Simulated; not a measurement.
**GeNH₂ (doublet): PBE, BLYP, r2SCAN, B97M-V, PBE0, B3LYP, wB97M-V, B2PLYP over vertical spin and charge gaps, def2-QZVPP**

Aim: run GeNH₂ (doublet) with these functionals over vertical spin and charge gaps, and hold them against the top wave-function level at the same points.

Computed with an electronic-structure code, Gaussian basis. Level: def2-QZVPP, all electrons in the functionals, frozen cores in the correlation of double hybrids and RPA.

To be run: PBE, BLYP, r2SCAN, B97M-V, PBE0, B3LYP, wB97M-V, B2PLYP, at charge 0, doublet; charge 0, quartet; charge 1, singlet; charge 1, triplet.

8 further runs of the same task are left out: 8 set aside as unsound or not needed.

### Step 1. The system

The geometry is a PBE0/def2-TZVP stationary point (not a proven minimum). No spin-orbit coupling is included. The filled d shell of Ge may be among the frozen orbitals whatever the setting's name suggests; the logs give the count.

4 atoms, charge 0, spin multiplicity 2.

Atoms are counted from 1 here; the program's logs count them from 0.

Bond lengths: Ge1–N2 1.713 Å, Ge1–H3 1.581 Å, N2–H4 1.013 Å. Angles: N2–Ge1–H3 106.3°, Ge1–N2–H4 127.4°.

No dispersion term is added; B97M-V, wB97M-V hold VV10 nonlocal correlation. B3LYP takes the VWN-RPA correlation.

The geometry shown and the zero of energy belong to the point charge 0, doublet. The yardstick, RCCSD(T), and other wave-function levels (R restricted, U unrestricted, valence and pair active spaces) come from earlier runs.

### Step 2. PBE, charge 0, doublet

in.yaml

```yaml
crystal:
  periodic: [false, false, false]
  atoms:
    - {symbol: Ge, position_ang: [0.000000, -0.050581, 0.287692]}
    - {symbol: N, position_ang: [0.000000, 0.199167, -1.406789]}
    - {symbol: H, position_ang: [0.000000, 1.385599, 0.948607]}
    - {symbol: H, position_ang: [0.000000, -0.508046, -2.132666]}
basis:
  gaussian: {orbitals: "def2-QZVPP.json"}
magnetization: {spin_polarized: true, initial_magnetization: 1}
hamiltonian: {xc: {name: PBE}}
output: {orbitals: {seedname: orbitals}}
```

Started as:

```console
> dft run in.yaml --threads 2 --pin off --events-out ev --progress --plain --max-ram 24576MiB --backend cuda --devices 0, --max-vram 18GiB
```

Log, cut to the lines that bear on the results:

```text
Functional definition: PBE
  name "PBE"
  cite "Perdew, Burke & Ernzerhof, Phys. Rev. Lett. 77, 3865 (1996) doi:10.1103/PhysRevLett.77.3865"
  parent pbe
[...]
804 factors; their error is unknown
[...]
mean field -58030.52822028 eV, -2132.5825775907 hartree, gradient 6.2e-5 eV, S^2 0.754318; 0 other end points of the search recorded, 0 dependent functions left out
reference -58030.52825677 eV, -2132.5825789313 hartree; 21, 20 occupied and 185, 186 virtual orbitals, 804 factors
Total energy: -58030.52825677 eV, -2132.5825789313 hartree
```

Wall time 12 s (1 × H100 (card shared with other runs) with 2 threads of AMD EPYC 7R13, shared host); peak host memory 0.77 GiB.

From the report: ⟨S²⟩ of the determinant 0.754 (pure doublet: 0.75).

### Step 3. PBE, charge 0, quartet

in.yaml, as its differences from that of step 2:

```diff
@@ -9,3 +9,3 @@
   gaussian: {orbitals: "def2-QZVPP.json"}
-magnetization: {spin_polarized: true, initial_magnetization: 1}
+magnetization: {spin_polarized: true, initial_magnetization: 3}
 hamiltonian: {xc: {name: PBE}}
```

Launched as before.

Log, cut to the lines that bear on the results:

```text
Functional definition: PBE
  name "PBE"
  cite "Perdew, Burke & Ernzerhof, Phys. Rev. Lett. 77, 3865 (1996) doi:10.1103/PhysRevLett.77.3865"
  parent pbe
[...]
804 factors; their error is unknown
[...]
mean field -58027.34721449 eV, -2132.4656777839 hartree, gradient 2.7e-5 eV, S^2 3.755457; 4 other end points of the search recorded, 0 dependent functions left out
reference -58027.34725351 eV, -2132.4656792180 hartree; 22, 19 occupied and 184, 187 virtual orbitals, 804 factors
Total energy: -58027.34725351 eV, -2132.4656792180 hartree
```

It took 7 s on 1 × H100 (card shared with other runs) with 2 threads of AMD EPYC 7R13, shared host; peak host memory 0.77 GiB.

From the report: ⟨S²⟩ of the determinant 3.755 (pure quartet: 3.75).

From charge 0, doublet: +3.181 eV.

### Step 4. PBE, charge 1, singlet

in.yaml, as its differences from that of step 3:

```diff
@@ -9,3 +9,4 @@
   gaussian: {orbitals: "def2-QZVPP.json"}
-magnetization: {spin_polarized: true, initial_magnetization: 3}
+total_charge: 1
+magnetization: {spin_polarized: true, initial_magnetization: 0}
 hamiltonian: {xc: {name: PBE}}
```

The command is unchanged.

Log, cut to the lines that bear on the results:

```text
Functional definition: PBE
  name "PBE"
  cite "Perdew, Burke & Ernzerhof, Phys. Rev. Lett. 77, 3865 (1996) doi:10.1103/PhysRevLett.77.3865"
  parent pbe
[...]
804 factors; their error is unknown
[...]
mean field -58021.64944135 eV, -2132.2562884832 hartree, gradient 1.2e-5 eV, S^2 0.000000; 8 other end points of the search recorded, 0 dependent functions left out
reference -58021.64947814 eV, -2132.2562898352 hartree; 20, 20 occupied and 186, 186 virtual orbitals, 804 factors
Total energy: -58021.64947814 eV, -2132.2562898352 hartree
```

It took 21 s on 1 × H100 (card shared with other runs) with 2 threads of AMD EPYC 7R13, shared host; peak host memory 0.78 GiB.

From the report: ⟨S²⟩ of the determinant 0.000 (pure singlet: 0.00).

From charge 0, doublet: +8.879 eV.

### Step 5. PBE, charge 1, triplet

in.yaml, as its differences from that of step 4:

```diff
@@ -10,3 +10,3 @@
 total_charge: 1
-magnetization: {spin_polarized: true, initial_magnetization: 0}
+magnetization: {spin_polarized: true, initial_magnetization: 2}
 hamiltonian: {xc: {name: PBE}}
```

Launched as before.

Log, cut to the lines that bear on the results:

```text
Functional definition: PBE
  name "PBE"
  cite "Perdew, Burke & Ernzerhof, Phys. Rev. Lett. 77, 3865 (1996) doi:10.1103/PhysRevLett.77.3865"
  parent pbe
[...]
804 factors; their error is unknown
[...]
mean field -58020.58261499 eV, -2132.2170833376 hartree, gradient 2.4e-5 eV, S^2 2.005518; 4 other end points of the search recorded, 0 dependent functions left out
reference -58020.58265290 eV, -2132.2170847307 hartree; 21, 19 occupied and 185, 187 virtual orbitals, 804 factors
Total energy: -58020.58265290 eV, -2132.2170847307 hartree
```

It took 19 s on 1 × H100 (card shared with other runs) with 2 threads of AMD EPYC 7R13, shared host; peak host memory 0.78 GiB.

From the report: ⟨S²⟩ of the determinant 2.006 (pure triplet: 2.00).

From charge 0, doublet: +9.946 eV.

### Step 6. BLYP, charge 0, doublet

in.yaml, as its differences from that of step 5:

```diff
@@ -9,5 +9,3 @@
   gaussian: {orbitals: "def2-QZVPP.json"}
-total_charge: 1
-magnetization: {spin_polarized: true, initial_magnetization: 2}
-hamiltonian: {xc: {name: PBE}}
-output: {orbitals: {seedname: orbitals}}
+magnetization: {spin_polarized: true, initial_magnetization: 1}
+hamiltonian: {xc: {name: BLYP}}
```

The command is unchanged.

Log, cut to the lines that bear on the results:

```text
Functional definition: BLYP
  name "BLYP"
  cite "Becke, Phys. Rev. A 38, 3098 (1988) doi:10.1103/PhysRevA.38.3098"
  cite "Lee, Yang & Parr, Phys. Rev. B 37, 785 (1988) doi:10.1103/PhysRevB.37.785"
[...]
804 factors; their error is unknown
[...]
mean field -58042.26376581 eV, -2133.0138509341 hartree, gradient 7.1e-5 eV, S^2 0.754480; 0 other end points of the search recorded, 0 dependent functions left out
reference -58042.26404776 eV, -2133.0138612954 hartree; 21, 20 occupied and 185, 186 virtual orbitals, 804 factors
Total energy: -58042.26404776 eV, -2133.0138612954 hartree
```

It took 12 s on 1 × H100 (card shared with other runs) with 2 threads of AMD EPYC 7R13, shared host; peak host memory 0.77 GiB.

From the report: ⟨S²⟩ of the determinant 0.754 (pure doublet: 0.75).

### Step 7. BLYP, charge 0, quartet

in.yaml, as its differences from that of step 6:

```diff
@@ -9,3 +9,3 @@
   gaussian: {orbitals: "def2-QZVPP.json"}
-magnetization: {spin_polarized: true, initial_magnetization: 1}
+magnetization: {spin_polarized: true, initial_magnetization: 3}
 hamiltonian: {xc: {name: BLYP}}
```

Launched as before.

Log, cut to the lines that bear on the results:

```text
Functional definition: BLYP
  name "BLYP"
  cite "Becke, Phys. Rev. A 38, 3098 (1988) doi:10.1103/PhysRevA.38.3098"
  cite "Lee, Yang & Parr, Phys. Rev. B 37, 785 (1988) doi:10.1103/PhysRevB.37.785"
[...]
804 factors; their error is unknown
[...]
mean field -58038.94139039 eV, -2132.8917558896 hartree, gradient 2.5e-5 eV, S^2 3.755489; 4 other end points of the search recorded, 0 dependent functions left out
reference -58038.94167206 eV, -2132.8917662404 hartree; 22, 19 occupied and 184, 187 virtual orbitals, 804 factors
Total energy: -58038.94167206 eV, -2132.8917662404 hartree
```

Run time: 10 s. Hardware: 1 × H100 (card shared with other runs) with 2 threads of AMD EPYC 7R13, shared host; peak host memory 0.77 GiB.

From the report: ⟨S²⟩ of the determinant 3.755 (pure quartet: 3.75).

From charge 0, doublet: +3.322 eV.

### Step 8. BLYP, charge 1, singlet

in.yaml, as its differences from that of step 7:

```diff
@@ -9,3 +9,4 @@
   gaussian: {orbitals: "def2-QZVPP.json"}
-magnetization: {spin_polarized: true, initial_magnetization: 3}
+total_charge: 1
+magnetization: {spin_polarized: true, initial_magnetization: 0}
 hamiltonian: {xc: {name: BLYP}}
```

The command is unchanged.

Log, cut to the lines that bear on the results:

```text
Functional definition: BLYP
  name "BLYP"
  cite "Becke, Phys. Rev. A 38, 3098 (1988) doi:10.1103/PhysRevA.38.3098"
  cite "Lee, Yang & Parr, Phys. Rev. B 37, 785 (1988) doi:10.1103/PhysRevB.37.785"
[...]
804 factors; their error is unknown
[...]
mean field -58033.48244737 eV, -2132.6911434337 hartree, gradient 2.1e-5 eV, S^2 0.000000; 8 other end points of the search recorded, 0 dependent functions left out
reference -58033.48271962 eV, -2132.6911534385 hartree; 20, 20 occupied and 186, 186 virtual orbitals, 804 factors
Total energy: -58033.48271962 eV, -2132.6911534385 hartree
```

Run time: 26 s. Hardware: 1 × H100 (card shared with other runs) with 2 threads of AMD EPYC 7R13, shared host; peak host memory 0.8 GiB.

From the report: ⟨S²⟩ of the determinant 0.000 (pure singlet: 0.00).

From charge 0, doublet: +8.781 eV.

### Step 9. BLYP, charge 1, triplet

in.yaml, as its differences from that of step 8:

```diff
@@ -10,3 +10,3 @@
 total_charge: 1
-magnetization: {spin_polarized: true, initial_magnetization: 0}
+magnetization: {spin_polarized: true, initial_magnetization: 2}
 hamiltonian: {xc: {name: BLYP}}
```

Same command.

Log, cut to the lines that bear on the results:

```text
Functional definition: BLYP
  name "BLYP"
  cite "Becke, Phys. Rev. A 38, 3098 (1988) doi:10.1103/PhysRevA.38.3098"
  cite "Lee, Yang & Parr, Phys. Rev. B 37, 785 (1988) doi:10.1103/PhysRevB.37.785"
[...]
804 factors; their error is unknown
[...]
mean field -58032.40253586 eV, -2132.6514574174 hartree, gradient 2.3e-5 eV, S^2 2.005794; 4 other end points of the search recorded, 0 dependent functions left out
reference -58032.40281022 eV, -2132.6514675000 hartree; 21, 19 occupied and 185, 187 virtual orbitals, 804 factors
Total energy: -58032.40281022 eV, -2132.6514675000 hartree
```

It took 20 s on 1 × H100 (card shared with other runs) with 2 threads of AMD EPYC 7R13, shared host; peak host memory 0.78 GiB.

From the report: ⟨S²⟩ of the determinant 2.006 (pure triplet: 2.00).

From charge 0, doublet: +9.861 eV.

### Step 10. r2SCAN, charge 0, doublet

in.yaml, as its differences from that of step 9:

```diff
@@ -9,4 +9,3 @@
   gaussian: {orbitals: "def2-QZVPP.json"}
-total_charge: 1
-magnetization: {spin_polarized: true, initial_magnetization: 2}
-hamiltonian: {xc: {name: BLYP}}
+magnetization: {spin_polarized: true, initial_magnetization: 1}
+hamiltonian: {xc: {name: r2SCAN}}
```

Same command.

Log, cut to the lines that bear on the results:

```text
Functional definition: r2SCAN
  name "r2SCAN"
  cite "Furness, Kaplan, Ning, Perdew & Sun, J. Phys. Chem. Lett. 11, 8208 (2020) doi:10.1021/acs.jpclett.0c02405"
  cite "Furness, Kaplan, Ning, Perdew & Sun, J. Phys. Chem. Lett. 11, 9248 (2020) doi:10.1021/acs.jpclett.0c03077"
  parent r2scan
[...]
804 factors; their error is unknown
[...]
mean field -58039.58435899 eV, -2132.9153845495 hartree, gradient 6.4e-5 eV, S^2 0.763034; 0 other end points of the search recorded, 0 dependent functions left out
reference -58039.58437341 eV, -2132.9153850794 hartree; 21, 20 occupied and 185, 186 virtual orbitals, 804 factors
Total energy: -58039.58437341 eV, -2132.9153850794 hartree
```

Wall time 25 s (1 × H100 (card shared with other runs) with 2 threads of AMD EPYC 7R13, shared host); peak host memory 0.8 GiB.

From the report: ⟨S²⟩ of the determinant 0.763 (pure doublet: 0.75).

### Step 11. r2SCAN, charge 0, quartet

in.yaml, as its differences from that of step 10:

```diff
@@ -9,3 +9,3 @@
   gaussian: {orbitals: "def2-QZVPP.json"}
-magnetization: {spin_polarized: true, initial_magnetization: 1}
+magnetization: {spin_polarized: true, initial_magnetization: 3}
 hamiltonian: {xc: {name: r2SCAN}}
```

The command is unchanged.

Log, cut to the lines that bear on the results:

```text
Functional definition: r2SCAN
  name "r2SCAN"
  cite "Furness, Kaplan, Ning, Perdew & Sun, J. Phys. Chem. Lett. 11, 8208 (2020) doi:10.1021/acs.jpclett.0c02405"
  cite "Furness, Kaplan, Ning, Perdew & Sun, J. Phys. Chem. Lett. 11, 9248 (2020) doi:10.1021/acs.jpclett.0c03077"
  parent r2scan
[...]
804 factors; their error is unknown
[...]
mean field -58036.76747070 eV, -2132.8118658145 hartree, gradient 3.8e-5 eV, S^2 3.762145; 1 other end points of the search recorded, 0 dependent functions left out
reference -58036.76748577 eV, -2132.8118663683 hartree; 22, 19 occupied and 184, 187 virtual orbitals, 804 factors
Total energy: -58036.76748577 eV, -2132.8118663683 hartree
```

It took 9.5 s on 1 × H100 (card shared with other runs) with 2 threads of AMD EPYC 7R13, shared host; peak host memory 0.8 GiB.

From the report: ⟨S²⟩ of the determinant 3.762 (pure quartet: 3.75).

From charge 0, doublet: +2.817 eV.

### Step 12. r2SCAN, charge 1, singlet

in.yaml, as its differences from that of step 11:

```diff
@@ -9,3 +9,4 @@
   gaussian: {orbitals: "def2-QZVPP.json"}
-magnetization: {spin_polarized: true, initial_magnetization: 3}
+total_charge: 1
+magnetization: {spin_polarized: true, initial_magnetization: 0}
 hamiltonian: {xc: {name: r2SCAN}}
```

Launched as before.

Log, cut to the lines that bear on the results:

```text
Functional definition: r2SCAN
  name "r2SCAN"
  cite "Furness, Kaplan, Ning, Perdew & Sun, J. Phys. Chem. Lett. 11, 8208 (2020) doi:10.1021/acs.jpclett.0c02405"
  cite "Furness, Kaplan, Ning, Perdew & Sun, J. Phys. Chem. Lett. 11, 9248 (2020) doi:10.1021/acs.jpclett.0c03077"
  parent r2scan
[...]
804 factors; their error is unknown
[...]
mean field -58030.50186807 eV, -2132.5816091647 hartree, gradient 1.2e-5 eV, S^2 0.293912; 5 other end points of the search recorded, 0 dependent functions left out
reference -58030.50188219 eV, -2132.5816096835 hartree; 20, 20 occupied and 186, 186 virtual orbitals, 804 factors
Total energy: -58030.50188219 eV, -2132.5816096835 hartree
```

Wall time 25 s (1 × H100 (card shared with other runs) with 2 threads of AMD EPYC 7R13, shared host); peak host memory 0.83 GiB.

From the report: ⟨S²⟩ of the determinant 0.294 (pure singlet: 0.00).

From charge 0, doublet: +9.082 eV.

### Step 13. r2SCAN, charge 1, triplet

in.yaml, as its differences from that of step 12:

```diff
@@ -10,3 +10,3 @@
 total_charge: 1
-magnetization: {spin_polarized: true, initial_magnetization: 0}
+magnetization: {spin_polarized: true, initial_magnetization: 2}
 hamiltonian: {xc: {name: r2SCAN}}
```

Same command.

Log, cut to the lines that bear on the results:

```text
Functional definition: r2SCAN
  name "r2SCAN"
  cite "Furness, Kaplan, Ning, Perdew & Sun, J. Phys. Chem. Lett. 11, 8208 (2020) doi:10.1021/acs.jpclett.0c02405"
  cite "Furness, Kaplan, Ning, Perdew & Sun, J. Phys. Chem. Lett. 11, 9248 (2020) doi:10.1021/acs.jpclett.0c03077"
  parent r2scan
[...]
804 factors; their error is unknown
[...]
mean field -58029.80282359 eV, -2132.5559197537 hartree, gradient 2.2e-5 eV, S^2 2.013280; 3 other end points of the search recorded, 0 dependent functions left out
reference -58029.80283753 eV, -2132.5559202662 hartree; 21, 19 occupied and 185, 187 virtual orbitals, 804 factors
Total energy: -58029.80283753 eV, -2132.5559202662 hartree
```

Run time: 18 s. Hardware: 1 × H100 (card shared with other runs) with 2 threads of AMD EPYC 7R13, shared host; peak host memory 0.8 GiB.

From the report: ⟨S²⟩ of the determinant 2.013 (pure triplet: 2.00).

From charge 0, doublet: +9.782 eV.

(Part 1 of 3 ends here.)
